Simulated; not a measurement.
# H₂Br (doublet): wave-function methods side by side at distance Br1–H2 along a hydrogen transfer = 1.577 Å, cc-pVDZ

How much of the correlation energy of H₂Br (doublet) does each wave-function method recover here?

Method: cc-pVDZ, core rule «outside noble gas», up to 14 orbitals frozen; program: unnamed code, Gaussian basis.

Plan: UHF; CCSD(T) on ROHF; CCSD(T) on UHF; BCCD(T) on ROHF; CISD; CCSDT(Q) on ROHF; CCSDT(Q) on UHF; CASSCF and MRCISD+Q, 3 electrons in 3 orbitals; CASSCF and NEVPT2, 3 electrons in 3 orbitals; CASSCF and MRCISD+Q, 9 electrons in 6 orbitals; CASSCF and NEVPT2, 9 electrons in 6 orbitals.

6 further runs of the same task are left out: 6 set aside as unsound or not needed.

### 1 The geometry

The geometry derives from fragments relaxed apart (PBE0/def2-TZVP) and kept rigid, so it is no stationary point. A hydrogen atom is moved between rigid fragments. No spin-orbit coupling is included. The filled d shell of Br may be among the frozen orbitals whatever the setting's name suggests; the logs give the count.

3 atoms, charge 0, spin multiplicity 2.

Atoms are counted from 1 here; the program's logs count them from 0.

Bond lengths: Br1–H2 1.577 Å.

In the tables R marks a restricted open-shell determinant and U an unrestricted one; 'pair' is the active space of 3 electrons in 3 orbitals; 'valence' is the active space of 9 electrons in 6 orbitals; energies count from the table's Hartree-Fock row.

### 2 UHF

Contents of in.yaml:

```yaml
crystal:
  periodic: [false, false, false]
  atoms:
    - {symbol: Br, position_ang: [0.000000, 0.000000, -1.339000]}
    - {symbol: H, position_ang: [0.000000, 0.000000, 0.238000]}
    - {symbol: H, position_ang: [0.000000, 0.000000, 1.101000]}
basis:
  gaussian: {orbitals: cc-pVDZ}
magnetization: {spin_polarized: true, initial_magnetization: 1}
hamiltonian: {xc: hf}
output: {orbitals: {seedname: orbitals}}
```

Command:

```
dft run in.yaml --threads 1 --pin off --events-out ev --progress --plain --max-ram 2560MiB --backend cpu
```

Log:

```text
Functional definition: HF
  name "HF"
  cite "Fock, Z. Phys. 61, 126 (1930) doi:10.1007/BF01340294"
  parent pbe
  exchange = exact_x
  correlation = 0
401 factors; integrals over basis functions are off by at most 1.4e-3 eV
mean field evaluation 1: about -70026.7377 eV, gradient 7.3e0 eV
mean field evaluation 2: about -70026.7380 eV, gradient 7.3e0 eV
mean field evaluation 4: about -70027.3150 eV, gradient 1.2e0 eV
mean field evaluation 8: about -70027.3383 eV, gradient 2.0e-2 eV
mean field -70027.33831880 eV, -2573.4572169811 hartree, gradient 1.5e-5 eV, S^2 0.783768; 0 other end points of the search recorded, 0 dependent functions left out
reference -70027.33831880 eV, -2573.4572169811 hartree; 19, 18 occupied and 18, 19 virtual orbitals, 401 factors
Total energy: -70027.33831880 eV, -2573.4572169811 hartree
```

Run time: 0.33 s. Hardware: 1 thread of AMD EPYC 7R13, shared host.

From the report: ⟨S²⟩ of the determinant 0.784 (pure doublet: 0.75).

### 3 CCSD(T) on ROHF

in.yaml, as its differences from that of step 2:

```diff
@@ -8,4 +8,4 @@
   gaussian: {orbitals: cc-pVDZ}
-magnetization: {spin_polarized: true, initial_magnetization: 1}
-hamiltonian: {xc: hf}
-output: {orbitals: {seedname: orbitals}}
+magnetization: {spin_polarized: false, initial_magnetization: 1}
+correlation: {method: ccsd_t, electrons: outside_noble_gas}
+output: {forces: true}
```

The command is unchanged.

Log, cut to the lines that bear on the results:

```text
Functional definition: HF
  name "HF"
  cite "Fock, Z. Phys. 61, 126 (1930) doi:10.1007/BF01340294"
  parent pbe
[...]
401 factors; integrals over basis functions are off by at most 1.4e-3 eV
[...]
mean field -70027.06997589 eV, -2573.4473555611 hartree, gradient 5.3e-6 eV, S^2 0.750000; 1 other end points of the search recorded, 0 dependent functions left out
determinant -70027.06997589 eV, -2573.4473555611 hartree, with singles and doubles -70031.48784344 eV, -2573.6097091991 hartree
determinant -70025.63121143 eV, -2573.3944819425 hartree, with singles and doubles -70029.86086305 eV, -2573.5499187724 hartree
14 core orbitals not correlated: weight in the atoms' cores, before any rotation towards them, 1.000 or more for the frozen orbitals, at most 0.000 for the correlated occupied ones
reference -70027.06997589 eV, -2573.4473555611 hartree; 5, 4 occupied and 18, 19 virtual orbitals, 401 factors
second order -3.76597451 eV of doubles, -0.13492948 eV of singles
cycle   1  -4.41783887 eV  change    2.9e-5 eV  update   1.5e-4
[...]
cycle   6  -4.41782417 eV  change   -6.2e-7 eV  update   5.3e-7
perturbative correction -0.06360309 eV, -0.0023373705 hartree
[...]
Total energy: -70031.55140315 eV, -2573.6120449752 hartree
Atom 0 at     0.000000     0.000000    -1.339000 Å, force     0.000000     0.000000    -1.842023 eV/Å
Atom 1 at     0.000000     0.000000     0.238000 Å, force    -0.000000    -0.000000     1.455933 eV/Å
Atom 2 at     0.000000     0.000000     1.101000 Å, force    -0.000000     0.000000     0.386089 eV/Å
Dipole moment:     0.000000    -0.000000     0.212769 e Å
```

It took 1.4 s on 1 thread of AMD EPYC 7R13, shared host.

From the report: correlation -4.4814 eV; T1 0.019; largest double amplitude 0.07.

### 4 CCSD(T) on UHF

in.yaml, as its differences from that of step 3:

```diff
@@ -8,3 +8,3 @@
   gaussian: {orbitals: cc-pVDZ}
-magnetization: {spin_polarized: false, initial_magnetization: 1}
+magnetization: {spin_polarized: true, initial_magnetization: 1}
 correlation: {method: ccsd_t, electrons: outside_noble_gas}
```

Same command.

Log, cut to the lines that bear on the results:

```text
Functional definition: HF
  name "HF"
  cite "Fock, Z. Phys. 61, 126 (1930) doi:10.1007/BF01340294"
  parent pbe
[...]
401 factors; integrals over basis functions are off by at most 1.4e-3 eV
[...]
mean field -70027.33831880 eV, -2573.4572169811 hartree, gradient 1.8e-6 eV, S^2 0.783768; 1 other end points of the search recorded, 0 dependent functions left out
determinant -70027.33831880 eV, -2573.4572169811 hartree, with singles and doubles -70031.49274707 eV, -2573.6098894041 hartree
determinant -70025.73117916 eV, -2573.3981556889 hartree, with singles and doubles -70029.86516283 eV, -2573.5500767866 hartree
14 core orbitals not correlated: weight in the atoms' cores, before any rotation towards them, 1.000 or more for the frozen orbitals, at most 0.000 for the correlated occupied ones
reference -70027.33831880 eV, -2573.4572169811 hartree; 5, 4 occupied and 18, 19 virtual orbitals, 401 factors
second order -3.58702585 eV of doubles, -0.00000000 eV of singles
cycle   1  -4.15453632 eV  change   -1.1e-4 eV  update   1.8e-4
[...]
cycle   6  -4.15457452 eV  change   -9.5e-7 eV  update   3.2e-7
perturbative correction -0.05913135 eV, -0.0021730369 hartree
[...]
Total energy: -70031.55202467 eV, -2573.6120678156 hartree
Atom 0 at     0.000000     0.000000    -1.339000 Å, force     0.000000    -0.000000    -1.842611 eV/Å
Atom 1 at     0.000000     0.000000     0.238000 Å, force    -0.000000     0.000000     1.459778 eV/Å
Atom 2 at     0.000000     0.000000     1.101000 Å, force    -0.000000    -0.000000     0.382833 eV/Å
Dipole moment:     0.000000    -0.000000     0.212647 e Å
```

Wall time 3.1 s (1 thread of AMD EPYC 7R13, shared host).

From the report: ⟨S²⟩ of the determinant 0.784 (pure doublet: 0.75); correlation -4.2137 eV; T1 0.012; largest double amplitude 0.06.

### 5 BCCD(T) on ROHF

in.yaml, as its differences from that of step 4:

```diff
@@ -8,4 +8,3 @@
   gaussian: {orbitals: cc-pVDZ}
-magnetization: {spin_polarized: true, initial_magnetization: 1}
-correlation: {method: ccsd_t, electrons: outside_noble_gas}
-output: {forces: true}
+magnetization: {spin_polarized: false, initial_magnetization: 1}
+correlation: {method: bccd_t, electrons: outside_noble_gas}
```

Launched as before.

Log, cut to the lines that bear on the results:

```text
Functional definition: HF
  name "HF"
  cite "Fock, Z. Phys. 61, 126 (1930) doi:10.1007/BF01340294"
  parent pbe
[...]
401 factors; integrals over basis functions are off by at most 1.4e-3 eV
[...]
mean field -70027.06997589 eV, -2573.4473555611 hartree, gradient 5.3e-6 eV, S^2 0.750000; 1 other end points of the search recorded, 0 dependent functions left out
determinant -70027.06997589 eV, -2573.4473555611 hartree, with singles and doubles -70031.48784344 eV, -2573.6097091991 hartree
determinant -70025.63121143 eV, -2573.3944819425 hartree, with singles and doubles -70029.86086305 eV, -2573.5499187724 hartree
14 core orbitals not correlated: weight in the atoms' cores, before any rotation towards them, 1.000 or more for the frozen orbitals, at most 0.000 for the correlated occupied ones
reference -70027.06997589 eV, -2573.4473555611 hartree; 5, 4 occupied and 18, 19 virtual orbitals, 401 factors
second order -3.76597451 eV of doubles, -0.13492948 eV of singles
cycle   1  -4.42221290 eV  change   -4.3e-3 eV  update   3.1e-3
[...]
cycle   8  -4.41952687 eV  change   -3.2e-6 eV  update   2.2e-6
perturbative correction -0.06163260 eV, -0.0022649564 hartree
Total energy: -70031.55113536 eV, -2573.6120351342 hartree
```

It took 2.3 s on 1 thread of AMD EPYC 7R13, shared host.

From the report: correlation -4.4812 eV; largest double amplitude 0.06.

### 6 CISD

in.yaml, as its differences from that of step 5:

```diff
@@ -9,2 +9,2 @@
 magnetization: {spin_polarized: false, initial_magnetization: 1}
-correlation: {method: bccd_t, electrons: outside_noble_gas}
+correlation: {active_space: {ras: {orbitals: [4, 1, 18], electrons: 9, max_holes: 2, max_particles: 2}, fixed_orbitals: true}}
```

Same command.

Log:

```text
Functional definition: HF
  name "HF"
  cite "Fock, Z. Phys. 61, 126 (1930) doi:10.1007/BF01340294"
  parent pbe
  exchange = exact_x
  correlation = 0
401 factors; integrals over basis functions are off by at most 1.4e-3 eV
mean field evaluation 1: about -70026.6884 eV, gradient 8.0e0 eV
mean field evaluation 2: about -70026.6886 eV, gradient 8.0e0 eV
mean field evaluation 4: about -70027.0643 eV, gradient 7.3e-1 eV
mean field evaluation 8: about -70027.0700 eV, gradient 4.4e-3 eV
mean field -70027.06997589 eV, -2573.4473555611 hartree, gradient 5.3e-6 eV, S^2 0.750000; 0 other end points of the search recorded, 0 dependent functions left out
reference -70027.06997589 eV, -2573.4473555611 hartree; 19, 18 occupied and 18, 19 virtual orbitals, 401 factors
state -70031.28539483 eV, -2573.6022693497 hartree
Total energy: -70031.28539483 eV, -2573.6022693497 hartree
```

It took 1.3 s on 1 thread of AMD EPYC 7R13, shared host.

From the report: 3,800 determinants.

### 7 CCSDT(Q) on ROHF

in.yaml, as its differences from that of step 6:

```diff
@@ -9,2 +9,2 @@
 magnetization: {spin_polarized: false, initial_magnetization: 1}
-correlation: {active_space: {ras: {orbitals: [4, 1, 18], electrons: 9, max_holes: 2, max_particles: 2}, fixed_orbitals: true}}
+correlation: {method: ccsdt_q, electrons: outside_noble_gas}
```

The command is unchanged.

Log, cut to the lines that bear on the results:

```text
Functional definition: HF
  name "HF"
  cite "Fock, Z. Phys. 61, 126 (1930) doi:10.1007/BF01340294"
  parent pbe
[...]
651 factors; integrals over basis functions are off by at most 2.4e-7 eV
[...]
mean field -70027.06999387 eV, -2573.4473562218 hartree, gradient 7.9e-6 eV, S^2 0.750000; 1 other end points of the search recorded, 0 dependent functions left out
determinant -70027.06999387 eV, -2573.4473562218 hartree, with singles and doubles -70031.48785499 eV, -2573.6097096235 hartree
determinant -70025.63122764 eV, -2573.3944825381 hartree, with singles and doubles -70029.86087102 eV, -2573.5499190654 hartree
14 core orbitals not correlated: weight in the atoms' cores, before any rotation towards them, 1.000 or more for the frozen orbitals, at most 0.000 for the correlated occupied ones
reference -70027.06999387 eV, -2573.4473562218 hartree; 5, 4 occupied and 18, 19 virtual orbitals, 651 factors
second order -3.76597834 eV of doubles, -0.13492946 eV of singles
cycle   1  -4.29600894 eV  change   -3.9e-1 eV  update   4.5e-2
[...]
cycle  12  -4.48997344 eV  change   -2.0e-7 eV  update   6.2e-7
perturbative correction -0.00604108 eV, -0.0002220055 hartree
Total energy: -70031.56600839 eV, -2573.6125817080 hartree
```

It took 8.6 s on 1 thread of AMD EPYC 7R13, shared host.

From the report: correlation -4.4960 eV; T1 0.019; largest double amplitude 0.07.

### 8 CCSDT(Q) on UHF

in.yaml, as its differences from that of step 7:

```diff
@@ -8,3 +8,3 @@
   gaussian: {orbitals: cc-pVDZ}
-magnetization: {spin_polarized: false, initial_magnetization: 1}
+magnetization: {spin_polarized: true, initial_magnetization: 1}
 correlation: {method: ccsdt_q, electrons: outside_noble_gas}
```

The command is unchanged.

Log, cut to the lines that bear on the results:

```text
Functional definition: HF
  name "HF"
  cite "Fock, Z. Phys. 61, 126 (1930) doi:10.1007/BF01340294"
  parent pbe
[...]
651 factors; integrals over basis functions are off by at most 2.4e-7 eV
[...]
mean field -70027.33833699 eV, -2573.4572176498 hartree, gradient 2.2e-6 eV, S^2 0.783768; 1 other end points of the search recorded, 0 dependent functions left out
determinant -70027.33833699 eV, -2573.4572176498 hartree, with singles and doubles -70031.49275859 eV, -2573.6098898273 hartree
determinant -70025.73119573 eV, -2573.3981562975 hartree, with singles and doubles -70029.86517150 eV, -2573.5500771050 hartree
14 core orbitals not correlated: weight in the atoms' cores, before any rotation towards them, 1.000 or more for the frozen orbitals, at most 0.000 for the correlated occupied ones
reference -70027.33833699 eV, -2573.4572176498 hartree; 5, 4 occupied and 18, 19 virtual orbitals, 651 factors
second order -3.58702878 eV of doubles, -0.00000000 eV of singles
cycle   1  -3.99718423 eV  change   -4.1e-1 eV  update   4.8e-2
[...]
cycle  12  -4.22279145 eV  change   -2.8e-7 eV  update   9.8e-7
perturbative correction -0.00578573 eV, -0.0002126215 hartree
Total energy: -70031.56691417 eV, -2573.6126149947 hartree
```

It took 7 s on 1 thread of AMD EPYC 7R13, shared host.

From the report: ⟨S²⟩ of the determinant 0.784 (pure doublet: 0.75); correlation -4.2286 eV; T1 0.012; largest double amplitude 0.07.

(Part 1 of 2 ends here.)
